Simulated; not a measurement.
**GaP: La on a Ga site**

What does La on a Ga site do to the electrons of GaP? The defect is relaxed in a supercell and its densities are compared with the perfect crystal's.

Computed with an electronic-structure code (DFT PBE, scalar-relativistic, plane waves, PAW, unless a step's input says otherwise).

## Step 1: The starting structure

The structure is cubic, space group F-43m (No. 216). The conventional cell has a = 5.451 Å, b = 5.451 Å, c = 5.451 Å, α = 90.00°, β = 90.00°, γ = 90.00°. Ga (site symmetry -43m) is surrounded by 4 P at 2.36 Å. P (site symmetry -43m) is surrounded by 4 Ga at 2.36 Å.

Coordinates:

```
CELL_PARAMETERS angstrom
0.00000 8.17575 8.17575
8.17575 0.00000 8.17575
8.17575 8.17575 0.00000
ATOMIC_POSITIONS crystal
Ga 0.00000 0.00000 0.00000
Ga 0.00000 0.00000 0.33333
Ga 0.00000 0.00000 0.66667
Ga 0.00000 0.33333 0.00000
Ga 0.00000 0.33333 0.33333
Ga 0.00000 0.33333 0.66667
Ga 0.00000 0.66667 0.00000
Ga 0.00000 0.66667 0.33333
Ga 0.00000 0.66667 0.66667
Ga 0.33333 0.00000 0.00000
Ga 0.33333 0.00000 0.33333
Ga 0.33333 0.00000 0.66667
Ga 0.33333 0.33333 0.00000
Ga 0.33333 0.33333 0.33333
Ga 0.33333 0.33333 0.66667
Ga 0.33333 0.66667 0.00000
Ga 0.33333 0.66667 0.33333
Ga 0.33333 0.66667 0.66667
Ga 0.66667 0.00000 0.00000
Ga 0.66667 0.00000 0.33333
Ga 0.66667 0.00000 0.66667
Ga 0.66667 0.33333 0.00000
Ga 0.66667 0.33333 0.33333
Ga 0.66667 0.33333 0.66667
Ga 0.66667 0.66667 0.00000
Ga 0.66667 0.66667 0.33333
Ga 0.66667 0.66667 0.66667
P 0.08333 0.08333 0.08333
P 0.08333 0.08333 0.41667
P 0.08333 0.08333 0.75000
P 0.08333 0.41667 0.08333
P 0.08333 0.41667 0.41667
P 0.08333 0.41667 0.75000
P 0.08333 0.75000 0.08333
P 0.08333 0.75000 0.41667
P 0.08333 0.75000 0.75000
P 0.41667 0.08333 0.08333
P 0.41667 0.08333 0.41667
P 0.41667 0.08333 0.75000
P 0.41667 0.41667 0.08333
P 0.41667 0.41667 0.41667
P 0.41667 0.41667 0.75000
P 0.41667 0.75000 0.08333
P 0.41667 0.75000 0.41667
P 0.41667 0.75000 0.75000
P 0.75000 0.08333 0.08333
P 0.75000 0.08333 0.41667
P 0.75000 0.08333 0.75000
P 0.75000 0.41667 0.08333
P 0.75000 0.41667 0.41667
P 0.75000 0.41667 0.75000
P 0.75000 0.75000 0.08333
P 0.75000 0.75000 0.41667
P 0.75000 0.75000 0.75000
```

The runs take a perfect supercell of 54 atoms; the defect goes to fractional position (0.000, 0.000, 0.000).

## Step 2: The perfect supercell

The input, input.yaml:

```yaml
crystal:
  lattice:
    - [0.0, 8.17575, 8.17575]
    - [8.17575, 0.0, 8.17575]
    - [8.17575, 8.17575, 0.0]
  atoms:
    - { symbol: Ga, position: [0.0, 0.0, 0.0] }
    - { symbol: Ga, position: [0.0, 0.0, 0.333333] }
    - { symbol: Ga, position: [0.0, 0.0, 0.666667] }
    - { symbol: Ga, position: [0.0, 0.333333, 0.0] }
    - { symbol: Ga, position: [0.0, 0.333333, 0.333333] }
    - { symbol: Ga, position: [0.0, 0.333333, 0.666667] }
    - { symbol: Ga, position: [0.0, 0.666667, 0.0] }
    - { symbol: Ga, position: [0.0, 0.666667, 0.333333] }
    - { symbol: Ga, position: [0.0, 0.666667, 0.666667] }
    - { symbol: Ga, position: [0.333333, 0.0, 0.0] }
    - { symbol: Ga, position: [0.333333, 0.0, 0.333333] }
    - { symbol: Ga, position: [0.333333, 0.0, 0.666667] }
    - { symbol: Ga, position: [0.333333, 0.333333, 0.0] }
    - { symbol: Ga, position: [0.333333, 0.333333, 0.333333] }
    - { symbol: Ga, position: [0.333333, 0.333333, 0.666667] }
    - { symbol: Ga, position: [0.333333, 0.666667, 0.0] }
    - { symbol: Ga, position: [0.333333, 0.666667, 0.333333] }
    - { symbol: Ga, position: [0.333333, 0.666667, 0.666667] }
    - { symbol: Ga, position: [0.666667, 0.0, 0.0] }
    - { symbol: Ga, position: [0.666667, 0.0, 0.333333] }
    - { symbol: Ga, position: [0.666667, 0.0, 0.666667] }
    - { symbol: Ga, position: [0.666667, 0.333333, 0.0] }
    - { symbol: Ga, position: [0.666667, 0.333333, 0.333333] }
    - { symbol: Ga, position: [0.666667, 0.333333, 0.666667] }
    - { symbol: Ga, position: [0.666667, 0.666667, 0.0] }
    - { symbol: Ga, position: [0.666667, 0.666667, 0.333333] }
    - { symbol: Ga, position: [0.666667, 0.666667, 0.666667] }
    - { symbol: P, position: [0.083333, 0.083333, 0.083333] }
    - { symbol: P, position: [0.083333, 0.083333, 0.416667] }
    - { symbol: P, position: [0.083333, 0.083333, 0.75] }
    - { symbol: P, position: [0.083333, 0.416667, 0.083333] }
    - { symbol: P, position: [0.083333, 0.416667, 0.416667] }
    - { symbol: P, position: [0.083333, 0.416667, 0.75] }
    - { symbol: P, position: [0.083333, 0.75, 0.083333] }
    - { symbol: P, position: [0.083333, 0.75, 0.416667] }
    - { symbol: P, position: [0.083333, 0.75, 0.75] }
    - { symbol: P, position: [0.416667, 0.083333, 0.083333] }
    - { symbol: P, position: [0.416667, 0.083333, 0.416667] }
    - { symbol: P, position: [0.416667, 0.083333, 0.75] }
    - { symbol: P, position: [0.416667, 0.416667, 0.083333] }
    - { symbol: P, position: [0.416667, 0.416667, 0.416667] }
    - { symbol: P, position: [0.416667, 0.416667, 0.75] }
    - { symbol: P, position: [0.416667, 0.75, 0.083333] }
    - { symbol: P, position: [0.416667, 0.75, 0.416667] }
    - { symbol: P, position: [0.416667, 0.75, 0.75] }
    - { symbol: P, position: [0.75, 0.083333, 0.083333] }
    - { symbol: P, position: [0.75, 0.083333, 0.416667] }
    - { symbol: P, position: [0.75, 0.083333, 0.75] }
    - { symbol: P, position: [0.75, 0.416667, 0.083333] }
    - { symbol: P, position: [0.75, 0.416667, 0.416667] }
    - { symbol: P, position: [0.75, 0.416667, 0.75] }
    - { symbol: P, position: [0.75, 0.75, 0.083333] }
    - { symbol: P, position: [0.75, 0.75, 0.416667] }
    - { symbol: P, position: [0.75, 0.75, 0.75] }
basis:
  ecutwfc: 420
  fft_grid_basis: typed
kpoints:
  mp_grid: { grid: [1, 1, 1] }
hamiltonian:
  xc: pbe
  pseudopotentials: { kind: paw }
scf:
  occupations: { method: gaussian, width: 0.05 }
output:
  forces: true
  stress: false
  eigenvalues: true
  bader: false
  write_density: true
  volumetric_format: npy
```

Started as:

```
> dft run input.yaml --threads 8 --pin off --max-ram 16384MiB --backend cpu --events-out ev --progress --plain --runs-dir out
```

The log of the run, cut to the lines that bear on the results:

```text
Warning: the atoms were moved onto the symmetric positions of the space group found under crystal.symmetry.tolerance 1.0e-5 (fractional; no operation is sought that the atoms, as they stand in a round, miss by more than twice it, and no atom is moved by as much as it), and the run uses [...]
Warning: RAYON_NUM_THREADS=8 ignored (pool sized by the plan → 8); use --threads N
[...]
Pseudopotentials: kind: paw
Pseudopotential: Ga, paw, valence charge 13, recommended cutoff 420 eV (normal), Ga.paw
Pseudopotential: P, paw, valence charge 5, recommended cutoff 420 eV (normal), P.paw
Functional definition: PBE
[...]
Crystal: 54 atoms, lattice volume = 1092.981 Å³
Basis set: ecut = 420 eV, 21331 PW (Γ), exchange–correlation on 160×160×160 points (8 copies of the dense FFT grid, shifted against one another)
[...]
k-points: 1
[...]
SCF iter   1: F=—  HF=-122554.375161 eV  |F-HF|=—  |Δ(HF+E_count)|=         —  Δρ=4.86e-3  dr2=3.73e-1  ethr=1.77e-3  ⟨swp⟩=9.0  Hψ=1367  notcnv=0
[...]
SCF iter   8: F=-122554.278903 eV  HF=-122554.278903 eV  |F-HF|=1.01e-8  |Δ(HF+E_count)|=   3.11e-7  Δρ=5.12e-7  dr2=1.90e-9  ethr=1.03e-11  ⟨swp⟩=2.0  Hψ=792  notcnv=0
[...]
SCF converged after 8 iterations
Free energy (F): -122554.278903 eV
[...]
E sigma→0 (E₀):  -122554.278903 eV
Fermi energy:    8.056502 eV
[...]
--- Forces (eV/Å), atoms counted from 1 ---
  atom   1  Ga     0.00000000     0.00000000     0.00000000
  atom   2  Ga     0.00000000    -0.00000000     0.00000000
  atom   3  Ga     0.00000000     0.00000000     0.00000000
  atom   4  Ga     0.00000000    -0.00000000     0.00000000
  atom   5  Ga     0.00000000    -0.00000000     0.00000000
  atom   6  Ga     0.00000000     0.00000000     0.00000000
  atom   7  Ga     0.00000000    -0.00000000     0.00000000
  atom   8  Ga     0.00000000    -0.00000000     0.00000000
[...]
--- Band table (eV) ---
[...]
```

Run time: 1.5 s. Hardware: 8 threads of AMD EPYC 9R45 (Zen 5), shared host; peak memory 1.4 GiB.

## Step 3: Relaxing the defect cell

Atoms within 3.2 Å of the site are nudged at random by about 0.03 Å and given small starting moments, so that symmetry and spin can break.

Edit input.yaml of step 2 so:

```diff
@@ -6,3 +6,3 @@
   atoms:
-    - { symbol: Ga, position: [0.0, 0.0, 0.0] }
+    - { symbol: La, position: [0.0009816945, -0.0021854481, 0.0014424218], spin: 0.5 }
     - { symbol: Ga, position: [0.0, 0.0, 0.333333] }
@@ -33,5 +33,5 @@
     - { symbol: Ga, position: [0.666667, 0.666667, 0.666667] }
-    - { symbol: P, position: [0.083333, 0.083333, 0.083333] }
+    - { symbol: P, position: [0.0854865738, 0.0831064662, 0.0857921576], spin: 0.5 }
     - { symbol: P, position: [0.083333, 0.083333, 0.416667] }
-    - { symbol: P, position: [0.083333, 0.083333, 0.75] }
+    - { symbol: P, position: [0.0861970113, 0.0835637528, 0.7548724291], spin: 0.5 }
     - { symbol: P, position: [0.083333, 0.416667, 0.083333] }
@@ -39,3 +39,3 @@
     - { symbol: P, position: [0.083333, 0.416667, 0.75] }
-    - { symbol: P, position: [0.083333, 0.75, 0.083333] }
+    - { symbol: P, position: [0.0859495801, 0.7491943809, 0.0820595578], spin: 0.5 }
     - { symbol: P, position: [0.083333, 0.75, 0.416667] }
@@ -51,3 +51,3 @@
     - { symbol: P, position: [0.416667, 0.75, 0.75] }
-    - { symbol: P, position: [0.75, 0.083333, 0.083333] }
+    - { symbol: P, position: [0.7504459435, 0.0844698487, 0.083620481], spin: 0.5 }
     - { symbol: P, position: [0.75, 0.083333, 0.416667] }
@@ -60,2 +60,4 @@
     - { symbol: P, position: [0.75, 0.75, 0.75] }
+magnetization:
+  spin_polarized: true
 basis:
@@ -73,5 +75,10 @@
   stress: false
-  eigenvalues: true
+  eigenvalues: false
   bader: false
-  write_density: true
+  write_density: false
   volumetric_format: npy
+  populations: true
+relax:
+  adjacent_minimum: "off"
+  max_steps: 25
+  f_tol: 0.05
```

Started as:

```
> dft run input.yaml --threads 8 --pin off --max-ram 16384MiB --backend cpu --events-out ev --progress --plain --runs-dir out
```

The log of the run:

```text
settings of this run that can trade accuracy for cost: output.eigenvalues: false. Do not mix this run's numbers with those of runs without the same settings; the input reference describes each key
Warning: RAYON_NUM_THREADS=8 ignored (pool sized by the plan → 8); use --threads N
La: projections on atomic orbitals take those of the free atom [Kr 4d10] 4f0 5s2 5p6 5d1 6s2, of charge +0.00 (hamiltonian.pseudopotentials.projection_atoms); the dataset's partial waves leave at most 1.9e-5 of an orbital's norm unspanned inside its sphere
Engine: dft, x86_64-unknown-linux-gnu
[... 1 set-up line as earlier in the session ...]
Pseudopotential: La, paw, valence charge 11, recommended cutoff 420 eV (normal), La.paw
[... 3 set-up lines as earlier in the session ...]
  parameter kappa = 0.804
  parameter beta = 0.06672455060314922
  exchange = pbe_x(kappa = kappa, mu = beta*pi^2/3)
  correlation = pbe_c(beta = beta)
Crystal: 54 atoms, lattice volume = 1092.981 Å³
Basis set: ecut = 420 eV, 21331 PW (Γ), exchange–correlation on 160×160×160 points (8 copies of the dense FFT grid, shifted against one another)
Bands: 298, of which v1, the nominal top of the filled ones, is band 242 counted from 1 (241 counted from 0)
Symmetry: 1 space group operations
Space group: P1 (ITA 1), of the structure as read, at distance tolerance 1.0e-4 Å
Magnetic group: BNS 1.1 (UNI 1), of the structure as read, at distance tolerance 1.0e-4 Å
k-points: 1
Non-local potential: La, projectors of the file, l = 0: 3, l = 1: 2, l = 2: 2, l = 3: 3
Non-local potential: Ga, projectors of the file, l = 0: 2, l = 1: 2, l = 2: 3, l = 3: 1
Non-local potential: P, projectors of the file, l = 0: 2, l = 1: 2, l = 2: 2
PAW form: soft (Blöchl's): semilocal exchange-correlation on the pseudo side does not see the compensation charge
PAW one-centre angular grid: La, 590 points (default); XC on 64 Gauss nodes
PAW one-centre angular grid: Ga, 590 points (default); XC on 64 Gauss nodes
PAW one-centre angular grid: P, 110 points (default); XC on 64 Gauss nodes
Initial density: superposition of atomic densities (chi_scale 0.1, normalization cell, long waves kept (reshape's long-wave potential 0.16 eV rms))
Starting moments: Σ|m| = 2.5 μB on 5 of 54 sites
Initial wavefunctions: pseudopotential atomic-orbital guess
Functional: x = pbe(κ = 0.804, μ = 0.2195149727645171), c = pbe(β = 0.06672455060314922)
SCF iter   1: F=—  HF=-125038.794688 eV  |F-HF|=—  |Δ(HF+E_count)|=         —  Δρ=1.29e-1 (↑1.29e-1 ↓1.23e-1)  dr2=1.66e3  dr2_m=1.58e-1  M=3.126 μB ∫|m|=3.140 μB  β_m=0.30  ethr=3.10e-3  ⟨swp⟩=6.5  Hψ=2239  notcnv=0  defer=78
Mixer restart at iter 1: flushing history
preconditioner: auto → Kerker (q_TF=auto, 2.382 Å⁻¹)  [metal: Δε(μ)=0.017 eV  Ē_g=12.290 eV  σ=0.050 eV  W_gap=0.19  n_scr=258 (ndim 8)  ℏωp=24.7 eV  f_vac=0.000  D(μ)=80.98/eV (n_scr^D=892)]
spin=Collinear: Kerker preconditioning applied to the charge; magnetization (m = ρ↑ − ρ↓) channel mixes plain (no charge-response kernel on spin).
SCF iter   2: F=—  HF=-125041.558958 eV  |F-HF|=—  |Δ(HF+E_count)|=    2.76e0  Δρ=4.03e-2 (↑4.03e-2 ↓3.74e-2)  dr2=7.52e1  dr2_m=1.36e-1  M=0.000 μB ∫|m|=0.675 μB  β_m=0.27  ethr=3.10e-3  ⟨swp⟩=4.0  Hψ=2210  notcnv=0  defer=88
preconditioner: auto → Resta (q_TF=auto, 2.382 Å⁻¹)  ε∞=4.4  [insulator: Δε(μ)=1.138 eV  Ē_g=13.359 eV  σ=0.050 eV  W_gap=1.00  n_scr=258 (ndim 8)  ℏωp=24.7 eV  f_vac=0.000  D(μ)=0.00/eV (n_scr^D=0)  ε∞_Penn≈4.4]
spin=Collinear: Resta preconditioning applied to the charge; magnetization (m = ρ↑ − ρ↓) channel mixes plain (no charge-response kernel on spin).
SCF iter   3: F=—  HF=-125032.732136 eV  |F-HF|=—  |Δ(HF+E_count)|=    8.83e0  Δρ=3.16e-2 (↑3.16e-2 ↓2.94e-2)  dr2=4.61e1  dr2_m=8.57e-2  M=0.000 μB ∫|m|=0.565 μB  β_m=0.64  ethr=3.10e-3  ⟨swp⟩=3.0  Hψ=1196  notcnv=0  defer=99
[... 126 lines left out ...]
    - { symbol: Ga, position: [0.6666633164569897, 0.6665198598468729, 0.6665241048763444] }
    - { symbol: P, position: [0.09662967358460489, 0.09636549107901868, 0.09683396812399485] }
    - { symbol: P, position: [0.08290167532630544, 0.08281109412989407, 0.41786548902235643] }
    - { symbol: P, position: [0.09538832323500884, 0.09520879982358704, 0.7148946684282232] }
    - { symbol: P, position: [0.08286290391173667, 0.41731756294075517, 0.0827901625033649] }
    - { symbol: P, position: [0.08292164777861086, 0.41704755785875114, 0.4173167577467771] }
    - { symbol: P, position: [0.08341137529600234, 0.41606390213284145, 0.7502942171271567] }
    - { symbol: P, position: [0.09607201881727095, 0.7122500126732494, 0.09590814740536097] }
    - { symbol: P, position: [0.08343332804796266, 0.7502746511435914, 0.41611471501665176] }
    - { symbol: P, position: [0.08340142131341954, 0.7504027911214832, 0.7503481933536771] }
    - { symbol: P, position: [0.41764013772006603, 0.08277213310854101, 0.08279493594586856] }
    - { symbol: P, position: [0.417273163324764, 0.08285356413999151, 0.4171706977762267] }
    - { symbol: P, position: [0.4161961490843783, 0.08333923995948567, 0.7502777313630078] }
    - { symbol: P, position: [0.41746360977658414, 0.41706769136081634, 0.08272600898882221] }
    - { symbol: P, position: [0.41673946381930266, 0.41665375348378747, 0.41668086338912874] }
    - { symbol: P, position: [0.41675021733533685, 0.41665972172635973, 0.7500217345565356] }
    - { symbol: P, position: [0.41611780815453836, 0.7502545767598033, 0.08335649064524431] }
    - { symbol: P, position: [0.41673482423376246, 0.7500170358602767, 0.4166663726675319] }
    - { symbol: P, position: [0.41615752232593906, 0.7503726410047529, 0.7502041631278711] }
    - { symbol: P, position: [0.7139434335197655, 0.09541541642528706, 0.09545739727123415] }
    - { symbol: P, position: [0.7503596672077286, 0.0833542035583334, 0.41612309073330184] }
    - { symbol: P, position: [0.7505110223567565, 0.08331474755308754, 0.7503899940741867] }
    - { symbol: P, position: [0.7503635783849112, 0.41598609603972486, 0.08334693941210602] }
    - { symbol: P, position: [0.7500964909884857, 0.41665312209691724, 0.4166737806988404] }
    - { symbol: P, position: [0.7504645639694262, 0.41602990756881175, 0.7502499111841012] }
    - { symbol: P, position: [0.7503894335958917, 0.7503198912736729, 0.08335204532648643] }
    - { symbol: P, position: [0.7503965328611462, 0.7503518252682984, 0.4159801375281267] }
    - { symbol: P, position: [0.7500731494012093, 0.7499973739935178, 0.7500103088928534] }
--- Löwdin populations: 54 sites ---
  site symbol       q [e]    m [muB]
     0     La     10.5910     0.0000
     1     Ga     12.9440     0.0000
     2     Ga     12.9440     0.0000
     3     Ga     12.9444     0.0000
     4     Ga     12.8929     0.0000
     5     Ga     12.9437     0.0000
     6     Ga     12.9443     0.0000
     7     Ga     12.9438     0.0000
     8     Ga     12.8956     0.0000
     9     Ga     12.9442     0.0000
    10     Ga     12.8930     0.0000
    11     Ga     12.9435     0.0000
    12     Ga     12.8929     0.0000
    13     Ga     12.8930     0.0000
    14     Ga     12.9025     0.0000
    15     Ga     12.9439     0.0000
    16     Ga     12.9026     0.0000
    17     Ga     12.9025     0.0000
    18     Ga     12.9441     0.0000
    19     Ga     12.9436     0.0000
    20     Ga     12.8957     0.0000
    21     Ga     12.9439     0.0000
    22     Ga     12.9026    -0.0000
    23     Ga     12.9024     0.0000
    24     Ga     12.8955     0.0000
    25     Ga     12.9025    -0.0000
    26     Ga     12.8959     0.0000
    27      P      5.0783    -0.0000
    28      P      5.0158    -0.0000
    29      P      5.0783    -0.0000
    30      P      5.0152    -0.0000
    31      P      5.0162    -0.0000
    32      P      5.0461    -0.0000
    33      P      5.0782    -0.0000
    34      P      5.0463    -0.0000
    35      P      5.0459    -0.0000
    36      P      5.0155    -0.0000
    37      P      5.0165    -0.0000
    38      P      5.0462    -0.0000
    39      P      5.0159    -0.0000
    40      P      5.0477    -0.0000
    41      P      5.0477    -0.0000
    42      P      5.0462    -0.0000
    43      P      5.0477     0.0000
    44      P      5.0462    -0.0000
    45      P      5.0779    -0.0000
    46      P      5.0463    -0.0000
    47      P      5.0459    -0.0000
    48      P      5.0461    -0.0000
    49      P      5.0477     0.0000
    50      P      5.0460    -0.0000
    51      P      5.0459    -0.0000
    52      P      5.0462    -0.0000
    53      P      5.0504    -0.0000
  spilling = 0.002706 (of n_electrons = 484.000000)
settings of this run that can trade accuracy for cost: output.eigenvalues: false. Do not mix this run's numbers with those of runs without the same settings; the input reference describes each key
```

Wall time 12 s (8 threads of AMD EPYC 9R45 (Zen 5), shared host); peak memory 2.3 GiB.

| step | energy from step 1 (eV) | largest force component (eV/Å) |
| --- | --- | --- |
| 1 | 0.000 | 3.689 |
| 2 | -2.644 | 1.463 |
| 3 | -3.294 | 0.073 |
| 4 | -3.298 | 0.012 |

[end of part 1 of 4]
